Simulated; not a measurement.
# SnPPt5: a trial structure relaxed, part 4 of 4

Aim: relax SnPPt5 from this start, structure listed in a database for this formula (P4/mmm, No. 123), and see where it ends.

DFT r2SCAN, scalar-relativistic, plane waves, PAW. Earlier steps stand in the parts before.

## 5. Variant: chi_scale 0.0

File input.yaml:

```yaml
crystal:
  lattice:
    - [3.9568612541, 0.0, 0.0]
    - [0.0, 3.9568612541, 0.0]
    - [0.0, 0.0, 7.1045373455]
  atoms:
    - { symbol: Sn, position: [0.0, 0.0, 0.0] }
    - { symbol: P, position: [0.5, 0.5, 0.5] }
    - { symbol: Pt, position: [0.5, 0.5, 0.0] }
    - { symbol: Pt, position: [0.5, 0.0, 0.7002702499] }
    - { symbol: Pt, position: [0.0, 0.5, 0.7002702499] }
    - { symbol: Pt, position: [0.5, 0.0, 0.2997297501] }
    - { symbol: Pt, position: [0.0, 0.5, 0.2997297501] }
basis:
  ecutwfc: 500
kpoints:
  mp_grid: { grid: [10, 10, 6] }
hamiltonian:
  xc: r2scan
scf:
  occupations: { method: gaussian, width: 0.1 }
  initial_density: { chi_scale: 0.0 }
output:
  forces: true
  eigenvalues: true
  stress: true
```

Launch:

```sh
$ dft run input.yaml --threads 1 --pin off --max-ram 2560MiB --backend cpu --events-out ev --progress --plain --runs-dir out
```

The log of the run, shortened:

```text
Warning: RAYON_NUM_THREADS=1 ignored (pool sized by the plan → 1); use --threads N
[...]
Pseudopotentials: kind: paw
Pseudopotential: Sn, paw, valence charge 14, recommended cutoff 500 eV (meta_gga), Sn.paw
Pseudopotential: P, paw, valence charge 5, recommended cutoff 500 eV (meta_gga), P.paw
Pseudopotential: Pt, paw, valence charge 18, recommended cutoff 500 eV (meta_gga), Pt.paw
Functional definition: r2SCAN
[...]
Crystal: 7 atoms, lattice volume = 111.234 Å³
[...]
  atom   4  Pt     0.00000000     0.00000000     0.00188965
  atom   5  Pt     0.00000000     0.00000000     0.00188965
  atom   6  Pt     0.00000000     0.00000000    -0.00188965
  atom   7  Pt     0.00000000     0.00000000    -0.00188965
[...]
--- Stress (GPa, compression-positive) ---
       -0.015030       0.000000       0.000000
        0.000000      -0.015030       0.000000
        0.000000       0.000000       0.014462
  P = ⅓ Tr σ = -0.0052 GPa (-0.052 kbar)
--- Band table (eV; the first three rows and the last of 84) ---
[...]
```

It took 76 s on 1 thread of Arm Neoverse V2, shared host; peak memory 0.89 GiB.

| run | ending | energy change | pressure (GPa) | gap (eV) | force (eV/Å) | cycles | time |
| --- | --- | --- | --- | --- | --- | --- | --- |
| step 4 | converged | 0 | 0.0 | 0.00 | 0.00 | - | 6.4 min |
| variant | converged | 0.0 meV/atom | 0.0 | 0.00 | 0.00 | 10 | 76 s |

With the changed start the energy agrees within 0.5 meV/atom.

## 6. Results

This closing draws on all 4 parts. Changes of volume or cell count from the first structure of part 1.

Formation energies count from the elements, computed with the same settings in runs not shown here.

| quantity | value |
| --- | --- |
| cell | a = 3.957 Å, b = 3.957 Å, c = 7.105 Å, α = 90.00°, β = 90.00°, γ = 90.00° |
| space group | P4/mmm (No. 123) |
| volume | 15.89 Å³/atom |
| gap on the mesh | none (metal) |
| formation energy from the elements | -0.412 eV/atom |

In words: The space group stayed P4/mmm, and from the first guess the volume went from 16.33 to 15.89 Å³/atom. With -0.41 eV/atom it lies under the elements, which doesn't yet make it stable against other compounds of them. The runs treat Pt without spin-orbit coupling.
